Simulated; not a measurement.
MnNiO2 under changes of volume

One of the cells (10.471 Å³/atom); the others are scaled copies at fixed shape and fractional positions:

```
CELL_PARAMETERS angstrom
3.09444 0.00000 0.00000
0.00000 3.09444 0.00000
0.00000 0.00000 4.37409
ATOMIC_POSITIONS crystal
Ni 0.00000 0.00000 0.00000
Mn 0.50000 0.50000 0.50000
O 0.00000 0.00000 0.50000
O 0.50000 0.50000 0.00000
```

The cell comes from a database or a generator and needn't be the stable form of this composition.

| Quantity | Value |
| --- | --- |
| Program | unnamed code |
| Functional | PBEsol |
| Potentials or basis | built-in PAW |
| Cutoff | 420 eV (not typed: the program's choice for these potentials) |
| k mesh | 9 × 9 × 6 |
| Occupations | fermi-dirac, width 0.05 eV |
| Spin | collinear spin, ferromagnetic start |
| Starting moments | [1.0, 4.0, 0.0, 0.0] μB |

```csv
volume (Å³/atom),energy over the lowest point (meV/atom),pressure (GPa),moment (μB per cell)
9.843,0.00,-7.6,6.05
10.052,11.88,-10.4,6.12
10.262,27.06,-12.8,6.19
10.471,45.19,-15.0,6.26
10.680,66.13,-17.1,6.30
10.890,89.77,-19.0,6.33
11.099,?,?,?
```

Q: What does the run at 11.099 Å³/atom give?

A: Energy over the lowest point 115.73 meV/atom; pressure -20.7 GPa; moment 6.36 μB per cell.

Worked out: A Birch-Murnaghan fit of order 3 (a polynomial in V^(-2/3)) to the other rows has no minimum within the range. A parabola through the other rows of the moment, of slope 0.0832 μB per Å³/atom there, extrapolates to 6.36 μB, against the run's 6.36.

Energies are extrapolated to zero smearing.

Caveats: only a ferromagnetic start was run, and an antiferromagnetic order may lie lower in energy; the PAW data sets come from PBE, with cores solved anew for the run's functional, which leaves a small shift of forces and pressure.

Run times: 7 timed runs behind this (PBEsol single point; inputs of 4 atoms) needed 14 to 21 s of wall time each (median 15 s), on one thread of Intel Xeon at 2.3 GHz. Launch command: `dft run input.yaml --threads 1 --pin off --max-ram 3584MiB --backend cpu --events-out ev --progress --plain --runs-dir out`. The hosts were shared, so the times are rough. The program was a development build.
